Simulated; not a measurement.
# CH5GaO2: one molecule under many settings, part 2 of 2

Gaussian basis; the settings change from run to run. The steps go on from the part before.

## Step 6: SVWN5/ANO-RCC-VTZP

Options: atoms shaken by 0.15 Å, high accuracy.

The input, in.yaml:

```yaml
crystal:
  periodic: [false, false, false]
  atoms:
    - {symbol: C, position_ang: [-0.120111, 1.247619, -0.646712]}
    - {symbol: O, position_ang: [0.274350, 0.270444, -0.826409]}
    - {symbol: Ga, position_ang: [0.473183, -1.194269, -0.169607]}
    - {symbol: O, position_ang: [0.034457, -0.983528, 1.384341]}
    - {symbol: H, position_ang: [0.800890, 2.249258, -0.609547]}
    - {symbol: H, position_ang: [-0.572165, 1.380999, 0.430968]}
    - {symbol: H, position_ang: [-0.897196, 1.822168, -1.148892]}
    - {symbol: H, position_ang: [0.783453, -2.612127, -0.782146]}
    - {symbol: H, position_ang: [-0.302935, -1.806957, 1.824527]}
basis:
  gaussian: {orbitals: ANO-RCC-VTZP}
hamiltonian: {xc: {name: SVWN5}}
accuracy: high
output: {forces: true}
```

Run with:

```console
$ dft run in.yaml --threads 2 --pin off --events-out ev --progress --plain --max-ram 32768MiB --backend cpu
```

The log of the run (excerpt; [...] marks lines left out):

```text
Functional definition: SVWN5
  name "SVWN5"
  cite "Dirac, Proc. Camb. Phil. Soc. 26, 376 (1930) doi:10.1017/S0305004100016108"
  cite "Slater, Phys. Rev. 81, 385 (1951) doi:10.1103/PhysRev.81.385"
  cite "Vosko, Wilk & Nusair, Can. J. Phys. 58, 1200 (1980) doi:10.1139/p80-159"
[...]
3917 factors; integrals over basis functions are off by at most 4.2e-9 eV
[...]
mean field -57985.36621086 eV, -2130.9229043562 hartree, gradient 3.7e-8 eV, S^2 0.000000; 0 other end points of the search recorded, 0 dependent functions left out
[...]
reference -57985.36621799 eV, -2130.9229046183 hartree; 29, 29 occupied and 174, 174 virtual orbitals, 3917 factors
Total energy: -57985.36621799 eV, -2130.9229046183 hartree
Relativity: scalar
Atom 0 at    -0.120111     1.247619    -0.646712 Å, force    -8.011029    28.082360     8.567626 eV/Å
Atom 1 at     0.274350     0.270444    -0.826409 Å, force     9.641229   -21.670305    -8.997292 eV/Å
Atom 2 at     0.473183    -1.194269    -0.169607 Å, force     1.757433    -5.982134    -2.664852 eV/Å
Atom 3 at     0.034457    -0.983528     1.384341 Å, force    -1.898554    -0.631841     5.334305 eV/Å
Atom 4 at     0.800890     2.249258    -0.609547 Å, force    -1.721782    -1.774615    -0.104516 eV/Å
Atom 5 at    -0.572165     1.380999     0.430968 Å, force     0.346498     0.385628    -0.297898 eV/Å
Atom 6 at    -0.897196     1.822168    -1.148892 Å, force    -0.639614    -0.296187    -1.724338 eV/Å
Atom 7 at     0.783453    -2.612127    -0.782146 Å, force     0.020796     0.895685     0.029764 eV/Å
Atom 8 at    -0.302935    -1.806957     1.824527 Å, force     0.505023     0.991409    -0.142800 eV/Å
Dipole moment:    -0.017946    -0.719787    -0.011857 e Å
```

It took 3.3 min on 2 threads of AMD EPYC 7R13, shared host; peak memory 1.3 GiB.

Largest force 30.434 eV/Å, dipole 3.46 D.

## Step 7: B3LYP5/cc-pVTZ-DK

Set apart from the defaults: multiplicity 3, restricted open-shell orbitals, atoms shaken by 0.08 Å.

The input, in.yaml:

```yaml
crystal:
  periodic: [false, false, false]
  atoms:
    - {symbol: C, position_ang: [-0.087299, 1.280557, -0.544622]}
    - {symbol: O, position_ang: [0.223886, 0.296691, -1.130344]}
    - {symbol: Ga, position_ang: [0.244139, -1.200276, -0.222956]}
    - {symbol: O, position_ang: [-0.306236, -1.111132, 1.497265]}
    - {symbol: H, position_ang: [0.747942, 2.112167, -0.390071]}
    - {symbol: H, position_ang: [-0.333202, 1.375287, 0.534874]}
    - {symbol: H, position_ang: [-0.913597, 1.694754, -1.118601]}
    - {symbol: H, position_ang: [0.809992, -2.785576, -0.748536]}
    - {symbol: H, position_ang: [-0.292560, -2.140372, 2.063089]}
basis:
  gaussian: {orbitals: cc-pVTZ-DK}
magnetization: {spin_polarized: false, initial_magnetization: 2}
hamiltonian: {xc: {name: B3LYP5}}
```

Launched as before.

The log of the run (excerpt; [...] marks lines left out):

```text
Functional definition: B3LYP5
  name "B3LYP5"
  cite "Stephens, Devlin, Chabalowski & Frisch, J. Phys. Chem. 98, 11623 (1994) doi:10.1021/j100096a001"
  cite "Becke, Phys. Rev. A 38, 3098 (1988) doi:10.1103/PhysRevA.38.3098"
  cite "Lee, Yang & Parr, Phys. Rev. B 37, 785 (1988) doi:10.1103/PhysRevB.37.785"
  cite "Vosko, Wilk & Nusair, Can. J. Phys. 58, 1200 (1980) doi:10.1139/p80-159"
[...]
1208 factors; their error is unknown
[...]
mean field -58102.26607522 eV, -2135.2188951340 hartree, gradient 1.2e-5 eV, S^2 2.000000; 8 other end points of the search recorded, 0 dependent functions left out
reference -58102.26634952 eV, -2135.2189052141 hartree; 30, 28 occupied and 173, 175 virtual orbitals, 1208 factors
Total energy: -58102.26634952 eV, -2135.2189052141 hartree
Relativity: scalar
```

It took 30 s on 2 threads of AMD EPYC 7R13, shared host; peak memory 0.74 GiB.

## Step 8: BHLYP/aug-cc-pVTZ

The input, in.yaml:

```yaml
crystal:
  periodic: [false, false, false]
  atoms:
    - {symbol: C, position_ang: [-0.138896, 1.437138, -0.481119]}
    - {symbol: O, position_ang: [0.323712, 0.231065, -1.042929]}
    - {symbol: Ga, position_ang: [0.338568, -1.301459, -0.156876]}
    - {symbol: O, position_ang: [-0.293966, -1.141501, 1.506020]}
    - {symbol: H, position_ang: [0.667879, 2.178260, -0.484709]}
    - {symbol: H, position_ang: [-0.494188, 1.322603, 0.548859]}
    - {symbol: H, position_ang: [-0.962515, 1.831807, -1.086043]}
    - {symbol: H, position_ang: [0.858280, -2.601175, -0.813537]}
    - {symbol: H, position_ang: [-0.298864, -1.956727, 2.010334]}
basis:
  gaussian: {orbitals: aug-cc-pVTZ}
hamiltonian: {xc: {name: BHLYP}}
```

Run with:

```console
$ dft run in.yaml --threads 2 --pin off --events-out ev --progress --plain --max-ram 32768MiB --backend cuda --devices 0, --max-vram 18GiB
```

The log of the run:

```text
Functional definition: BHLYP
  name "BHLYP"
  cite "Becke, J. Chem. Phys. 98, 1372 (1993) doi:10.1063/1.464304"
  cite "Becke, Phys. Rev. A 38, 3098 (1988) doi:10.1103/PhysRevA.38.3098"
  cite "Lee, Yang & Parr, Phys. Rev. B 37, 785 (1988) doi:10.1103/PhysRevB.37.785"
  parameter a = 0.5
  exchange = (1 - a)*b88_x + a*exact_x
  correlation = lyp_c
1531 factors; their error is unknown
mean field evaluation 1: about -57581.5091 eV, gradient 7.3e1 eV
mean field evaluation 2: about -57570.8860 eV, gradient 1.1e2 eV
mean field evaluation 4: about -57590.9055 eV, gradient 3.4e0 eV
mean field evaluation 8: about -57591.4152 eV, gradient 4.5e-1 eV
mean field evaluation 16: about -57591.4154 eV, gradient 3.2e-5 eV
mean field -57591.41538417 eV, -2116.4454785048 hartree, gradient 3.2e-5 eV, S^2 0.000000; 0 other end points of the search recorded, 0 dependent functions left out
reference -57591.41558068 eV, -2116.4454857264 hartree; 29, 29 occupied and 283, 283 virtual orbitals, 1531 factors
Total energy: -57591.41558068 eV, -2116.4454857264 hartree
```

It took 6 s on 1 × H100 (card shared with other runs) with 2 threads of AMD EPYC 7R13, shared host; peak host memory 0.85 GiB.

## Step 9: wB97X/6-31G*

This run has charge +1, multiplicity 2.

in.yaml, as its differences from that of step 8:

```diff
@@ -13,3 +13,5 @@
 basis:
-  gaussian: {orbitals: aug-cc-pVTZ}
-hamiltonian: {xc: {name: BHLYP}}
+  gaussian: {orbitals: "6-31G*"}
+total_charge: 1
+magnetization: {spin_polarized: true, initial_magnetization: 1}
+hamiltonian: {xc: {name: wB97X}}
```

Run with:

```console
$ dft run in.yaml --threads 2 --pin off --events-out ev --progress --plain --max-ram 32768MiB --backend cpu
```

The log of the run (excerpt; [...] marks lines left out):

```text
Functional definition: wB97X
  name "wB97X"
  cite "Chai & Head-Gordon, J. Chem. Phys. 128, 084106 (2008) doi:10.1063/1.2834918"
  cite "Becke, J. Chem. Phys. 107, 8554 (1997) doi:10.1063/1.475007"
[...]
  # The coefficients of nought are those of the uniform gas.
[...]
      + exact_x_lr(omega)
[...]
      + integral(e_c_pw_opposite_spin*poly(b97_u_opposite, 1, cos1, cos2, cos3, cos4))
868 factors; integrals over basis functions are off by at most 8.0e-4 eV
238 factors; integrals over basis functions are off by at most 3.3e-6 eV
[...]
mean field -57573.69104029 eV, -2115.7941208814 hartree, gradient 1.8e-5 eV, S^2 0.756125; 6 other end points of the search recorded, 0 dependent functions left out
reference -57573.69099968 eV, -2115.7941193888 hartree; 29, 28 occupied and 61, 62 virtual orbitals, 868 factors
Total energy: -57573.69099968 eV, -2115.7941193888 hartree
```

It took 12 s on 2 threads of AMD EPYC 7R13, shared host.

⟨S²⟩ 0.756.

## Step 10: HF/pcseg-2

Options: multiplicity 3, atoms shaken by 0.03 Å, the search for lower states set to full.

The input, in.yaml:

```yaml
crystal:
  periodic: [false, false, false]
  atoms:
    - {symbol: C, position_ang: [-0.152230, 1.362486, -0.485463]}
    - {symbol: O, position_ang: [0.326418, 0.229880, -1.031203]}
    - {symbol: Ga, position_ang: [0.306307, -1.309111, -0.161258]}
    - {symbol: O, position_ang: [-0.294300, -1.124344, 1.539504]}
    - {symbol: H, position_ang: [0.653426, 2.177429, -0.448602]}
    - {symbol: H, position_ang: [-0.490983, 1.296516, 0.557510]}
    - {symbol: H, position_ang: [-0.931835, 1.784896, -1.100894]}
    - {symbol: H, position_ang: [0.836599, -2.607894, -0.829571]}
    - {symbol: H, position_ang: [-0.357267, -2.022453, 2.052623]}
basis:
  gaussian: {orbitals: pcseg-2}
magnetization: {spin_polarized: true, initial_magnetization: 2}
hamiltonian: {xc: {name: HF}}
scf: {lower_state_search: full}
output: {forces: true}
```

Launched as before.

The log of the run (excerpt; [...] marks lines left out):

```text
Functional definition: HF
  name "HF"
  cite "Fock, Z. Phys. 61, 126 (1930) doi:10.1007/BF01340294"
  parent pbe
[...]
1341 factors; their error is unknown
[...]
mean field -57516.01256267 eV, -2113.6744759244 hartree, gradient 1.1e-5 eV, S^2 2.029157; 9 other end points of the search recorded, 0 dependent functions left out
[...]
reference -57516.01256267 eV, -2113.6744759244 hartree; 30, 28 occupied and 173, 175 virtual orbitals, 1341 factors
Total energy: -57516.01256267 eV, -2113.6744759244 hartree
Atom 0 at    -0.152230     1.362486    -0.485463 Å, force     0.178026     3.815502     2.041492 eV/Å
Atom 1 at     0.326418     0.229880    -1.031203 Å, force     1.095037     3.634831    -2.316773 eV/Å
Atom 2 at     0.306307    -1.309111    -0.161258 Å, force    -1.953219    -6.113200     1.895839 eV/Å
Atom 3 at    -0.294300    -1.124344     1.539504 Å, force     0.324350    -3.010531     2.178597 eV/Å
Atom 4 at     0.653426     2.177429    -0.448602 Å, force    -0.777092    -1.540004    -0.576624 eV/Å
Atom 5 at    -0.490983     1.296516     0.557510 Å, force     0.044041    -0.662787    -0.729028 eV/Å
Atom 6 at    -0.931835     1.784896    -1.100894 Å, force    -0.055729    -0.276533    -0.340057 eV/Å
Atom 7 at     0.836599    -2.607894    -0.829571 Å, force     0.816438     0.374405     0.074996 eV/Å
Atom 8 at    -0.357267    -2.022453     2.052623 Å, force     0.328148     3.778317    -2.228441 eV/Å
Dipole moment:     0.210021     1.068448    -0.169434 e Å
```

Wall time 55 s (2 threads of AMD EPYC 7R13, shared host); peak memory 0.87 GiB.

Largest force 6.692 eV/Å, dipole 5.29 D, ⟨S²⟩ 2.029.

## Step 11: The runs in one table

```
             level  charge  multiplicity              geometry  functions  energy (eV)     time
     revPBE0/6-31G      -1             2               relaxed         66   -57573.278    3.1 s
        B97/STO-3G       0             1  shaken, point charge         38   -57303.799    1.8 s
   wB97/cc-pVTZ-DK       1             2               relaxed        203   -58108.668     89 s
       SVWN5/6-31G      -1             2                scaled         66   -57873.833    1.1 s
SVWN5/ANO-RCC-VTZP       0             1                shaken        203   -57985.366  3.3 min
 B3LYP5/cc-pVTZ-DK       0             3                shaken        203   -58102.266     30 s
 BHLYP/aug-cc-pVTZ       0             1               relaxed        312   -57591.416      6 s
      wB97X/6-31G*       1             2               relaxed         90   -57573.691     12 s
        HF/pcseg-2       0             3                shaken        203   -57516.013     55 s
```

## Step 12: Outcome

What follows sums up all 2 parts.

| quantity | value |
| --- | --- |
| runs | 9 |
| quickest | SVWN5/6-31G, 1.1 s |
| slowest | SVWN5/ANO-RCC-VTZP, 3.3 min |

What this shows: The runs differ in state or geometry as well as level, so their energies can't be set against each other. SVWN5/ANO-RCC-VTZP took 191 times as long as SVWN5/6-31G. The jobs differ in tasks and options as well as level.
